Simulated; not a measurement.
# TiC: stress in a strained cell, part 2 of 2

Aim: deform TiC (zz strain of -1 %) and compute stress, forces and field gradients with LAPW, PAW and all-electron datasets made for the crystal.

DFT PBE; a database cell (COD). «Crystal datasets» are all-electron PAW datasets made for this crystal. Earlier steps stand in the parts before.

**5. Datasets made for this crystal**

Contents of input.yaml:

```yaml
crystal:
  lattice:
    - [0.0, 2.164, 2.14236]
    - [2.164, 0.0, 2.14236]
    - [2.164, 2.164, 0.0]
  atoms:
    - { symbol: Ti, position: [0.0, 0.0, 0.0] }
    - { symbol: C, position: [0.5, 0.5, 0.5] }
kpoints:
  mp_grid: { grid: [16, 16, 16] }
scf:
  occupations: { method: fermi_dirac, width: 0.03 }
hamiltonian:
  xc: pbe
  pseudopotentials: { kind: all_electron, datasets: crystal }
output:
  forces: true
  stress: true
  eigenvalues: true
  efg: { contact_densities: true }
```

Command:

```
$ dft run input.yaml --threads 1 --pin off --max-ram 3072MiB --backend cpu --events-out ev --progress --plain --runs-dir out
```

Log:

```text
hamiltonian.pseudopotentials.datasets: crystal makes datasets for this crystal and solves the spheres of its atoms anew in each pass: cutoff 360.0 eV, the density's 1440.0 eV; for an error of 0.50 meV an atom under PBE, 1.0 meV for the cell; an energy difference from a run of another recipe may be off by several times the error for the cell, under r2SCAN by more, where some 0.1 meV an atom stays at smaller errors; C in spheres of 0.942 Å, 4 of its electrons in bands; Ti in spheres of 1.196 Å, 12 of its electrons in bands
Engine: dft
Pseudopotentials: kind: all_electron
Pseudopotential: Ti, paw, valence charge 12, recommended cutoff 360 eV (normal), Koelling and Harmon's equation, gaussian nucleus
Pseudopotential: C, paw, valence charge 4, recommended cutoff 360 eV (normal), Koelling and Harmon's equation, gaussian nucleus
Functional definition: PBE
  parameter kappa = 0.804
  parameter beta = 0.06672455060314922
  exchange = pbe_x(kappa = kappa, mu = beta*pi^2/3)
  correlation = pbe_c(beta = beta)
Crystal: 2 atoms, lattice volume = 20.065 Å³
Basis set: ecut = 360 eV, 331 PW (Γ), exchange–correlation on 40×40×40 points (8 copies of the dense FFT grid, shifted against one another)
Bands: 12, of which v1, the nominal top of the filled ones, is band 8 counted from 1 (7 counted from 0)
Symmetry: 16 space group operations
Space group: I4/mmm (ITA 139), of the structure as read, at distance tolerance 2.7e-5 Å
k-points: 349 of 4096
Non-local potential: Ti, projectors of the file, l = 0: 2, l = 1: 2, l = 2: 2
Non-local potential: C, projectors of the file, l = 0: 1, l = 1: 1
PAW form: soft (Blöchl's): semilocal exchange-correlation on the pseudo side does not see the compensation charge
PAW one-centre angular grid: Ti, 590 points (default); XC on its mesh's 1905 points in the sphere
PAW one-centre angular grid: C, 110 points (default); XC on its mesh's 1949 points in the sphere
Initial density: superposition of atomic densities (neutral atoms: chi_scale 0, normalization atom)
Initial wavefunctions: pseudopotential atomic-orbital guess
Functional: x = pbe(κ = 0.804, μ = 0.2195149727645171), c = pbe(β = 0.06672455060314922)
iter 1 solved again at ethr=7.12e-2 eV; its pass at ethr=1.00e-1 eV (dr2=1.14e1 eV) is discarded
SCF iter   1: F=—  HF=-24274.068074 eV  |F-HF|=—  |Δ(HF+E_count)|=         —  Δρ=2.12e-1  dr2=1.14e1  ethr=7.12e-2  ⟨swp⟩=2.0  Hψ=20759  notcnv=0
preconditioner: auto → none  [metal: Δε(μ)=0.023 eV  Ē_g=20.691 eV  σ=0.030 eV  W_gap=0.19  n_scr=8 (ndim 8)  ℏωp=31.0 eV  f_vac=0.000  D(μ)=0.17/eV (n_scr^D=0)  sad-step TF]
iter 2 solved again at ethr=8.09e-4 eV; its pass at ethr=7.11e-2 eV (dr2=1.29e-1 eV) is discarded
SCF iter   2: F=—  HF=-24271.862994 eV  |F-HF|=—  |Δ(HF+E_count)|=    2.21e0  Δρ=3.39e-2  dr2=1.24e-1  ethr=8.09e-4  ⟨swp⟩=3.0  Hψ=18943  notcnv=0
SCF iter   3: F=—  HF=-24271.837898 eV  |F-HF|=—  |Δ(HF+E_count)|=   2.51e-2  Δρ=2.44e-2  dr2=6.70e-2  ethr=7.73e-4  ⟨swp⟩=3.1  Hψ=9458  notcnv=0  defer=2
SCF iter   4: F=—  HF=-24271.855125 eV  |F-HF|=—  |Δ(HF+E_count)|=   1.72e-2  Δρ=5.29e-3  dr2=6.94e-3  ethr=4.19e-4  ⟨swp⟩=3.1  Hψ=9801  notcnv=0  defer=5
SCF iter   5: F=—  HF=-24271.854270 eV  |F-HF|=—  |Δ(HF+E_count)|=   8.55e-4  Δρ=2.96e-3  dr2=1.80e-3  ethr=4.34e-5  ⟨swp⟩=3.8  Hψ=11847  notcnv=0
SCF iter   6: F=—  HF=-24271.854838 eV  |F-HF|=—  |Δ(HF+E_count)|=   5.68e-4  Δρ=1.15e-3  dr2=2.82e-4  ethr=1.13e-5  ⟨swp⟩=2.4  Hψ=8404  notcnv=0  defer=5
SCF iter   7: F=—  HF=-24271.854807 eV  |F-HF|=—  |Δ(HF+E_count)|=   3.08e-5  Δρ=3.22e-4  dr2=1.82e-5  ethr=1.76e-6  ⟨swp⟩=3.0  Hψ=9279  notcnv=0  defer=3
SCF iter   8: F=—  HF=-24271.854805 eV  |F-HF|=—  |Δ(HF+E_count)|=   1.85e-6  Δρ=1.02e-4  dr2=2.59e-6  ethr=1.14e-7  ⟨swp⟩=3.0  Hψ=7662  notcnv=0  defer=2
SCF iter   9: F=-24271.854805 eV  HF=-24271.854805 eV  |F-HF|=1.08e-9  |Δ(HF+E_count)|=   3.64e-7  Δρ=6.84e-6  dr2=4.93e-9  ethr=1.62e-8  ⟨swp⟩=3.4  Hψ=7665  notcnv=0  defer=2
SCF 1 converged in 9 iterations: F = -24271.854806 eV  dr2 = 4.93e-9
  Residual-converged pass: ⟨swp⟩=4.4  Hψ=12144  notcnv=0  max |occ|·‖R‖ = 5.2e-6 eV (tolerance 5.3e-6 eV)  dr2=6.33e-9  dr2_onsite=4.59e-9  max |Δocc| = 1.2e-8
SCF converged after 9 iterations
Free energy (F): -24271.854806 eV
Harris-Foulkes:  -24271.854806 eV  (|F-HF|=1.08e-9)
Internal energy: -24271.853570 eV  (E = F + TS)
E sigma→0 (E₀):  -24271.854188 eV
Entropy (-TS):   -0.001235 eV (-0.618 meV/atom)
Past the cutoff: the bands carry plane waves up to 1.75 times it, of which those up to 1.5 times it add -0.000357 eV an atom, each by itself; the spheres take 0.000103 eV an atom off the energy for waves past 1.75 times it
By the cutoff:   a pressure is off by up to 0.006 GPa (1.2 times the spheres' own share and the shells' term, over an atom's volume, and 0.004 GPa: a bound that held against runs at twice the plane waves)
Past the cutoffs: a stress includes 0.0021 GPa for waves and charges beyond them, in addition to the slope of what the spheres take
In the spheres:  the bands' charges fall short by 6.1e-7 e at most (sound up to 1e-3)
Fermi energy:    15.346990 eV
--- Per-component energies (eV) ---
  The terms above E_closure are by the made datasets' own strengths, without shells solved beside the bands.
--- Forces (eV/Å), atoms counted from 1 ---
  atom   1  Ti    -0.00000000    -0.00000000     0.00000000
  atom   2  C      0.00000000    -0.00000000     0.00000000
  max |Σ_I F_I| component: 3.16e-30 eV/Å
--- Stress (GPa, compression-positive) ---
        2.144712       0.000000       0.000000
        0.000000       2.144712       0.000000
        0.000000      -0.000000       6.185626
  P = ⅓ Tr σ = 3.4917 GPa (34.917 kbar)
--- PAW observables at the nuclei: V_zz in 10²¹ V/m², potentials from the cell's mean, atoms counted from 1 ---
  atom   1  Ti V_zz =    -0.836353   η = 0.0000   by run symmetry: allowed
            electrostatic potential = -2533.140149 V   contact ρ = 56833.994524 e/Å³
  atom   2  C  V_zz =    -0.110430   η = 0.0000   by run symmetry: allowed
            electrostatic potential = -422.511681 V   contact ρ = 870.082797 e/Å³
--- Band table (eV; the first three rows and the last of 349) ---
  k-point 0: bands = ["-41.1576", "-17.1914", "-17.1914", "-17.1792", "2.8974", "16.0319", "16.0319", "16.1080", "17.0315", "17.0315"]
  k-point 1: bands = ["-41.1547", "-17.2093", "-17.1935", "-17.1838", "2.9875", "15.6022", "15.8158", "15.8729", "16.3828", "16.4122"]
  k-point 2: bands = ["-41.1463", "-17.2668", "-17.1994", "-17.1898", "3.2520", "14.7152", "15.0414", "15.0858", "16.4688", "16.4951"]
  k-point 348: bands = ["-41.0523", "-17.6388", "-17.3734", "-17.3734", "5.1974", "11.9862", "13.6890", "15.2749", "15.2749", "18.1238"]
```

Run time: 23 s. Hardware: 1 thread of Intel Xeon Platinum 8375C at 2.90GHz (Ice Lake), shared host; peak memory 0.69 GiB.

This run gives: pressure 3.49 GPa; no gap; Vzz Ti1 -0.84 (η = 0.00), C2 -0.11 (η = 0.00) (10²¹ V/m²).

**6. Stress and forces compared**

Stress (GPa, compression positive):

| method | xx | yy | zz | yz | xz | xy |
| --- | --- | --- | --- | --- | --- | --- |
| LAPW | 2.14 | 2.14 | 6.18 | 0.00 | 0.00 | 0.00 |
| PAW | 2.17 | 2.17 | 6.20 | 0.00 | 0.00 | 0.00 |
| crystal datasets | 2.14 | 2.14 | 6.19 | 0.00 | 0.00 | 0.00 |

| method | pressure (GPa) | Vzz Ti1 (10²¹ V/m²) | Vzz C2 (10²¹ V/m²) | SCF cycles, all passes |
| --- | --- | --- | --- | --- |
| LAPW | 3.49 | – | – | 9 |
| PAW | 3.51 | -0.85 | -0.11 | 6 |
| crystal datasets | 3.49 | -0.84 | -0.11 | 9 |

**7. Outcome**

What follows sums up all 2 parts.

| quantity | value |
| --- | --- |
| pressure | LAPW 3.49, PAW 3.51, crystal datasets 3.49 GPa |
| largest shear or deviatoric stress (LAPW) | 2.69 GPa |

The largest part of the stress beyond the pressure is 2.69 GPa in size, in the zz component; the atoms are carried along and not relaxed. No run of the undeformed cell stands beside it, so the pressure holds what the given cell had before the change. PAW: stress within 0.03 GPa of LAPW. Crystal datasets: stress within 0.01 GPa of LAPW.
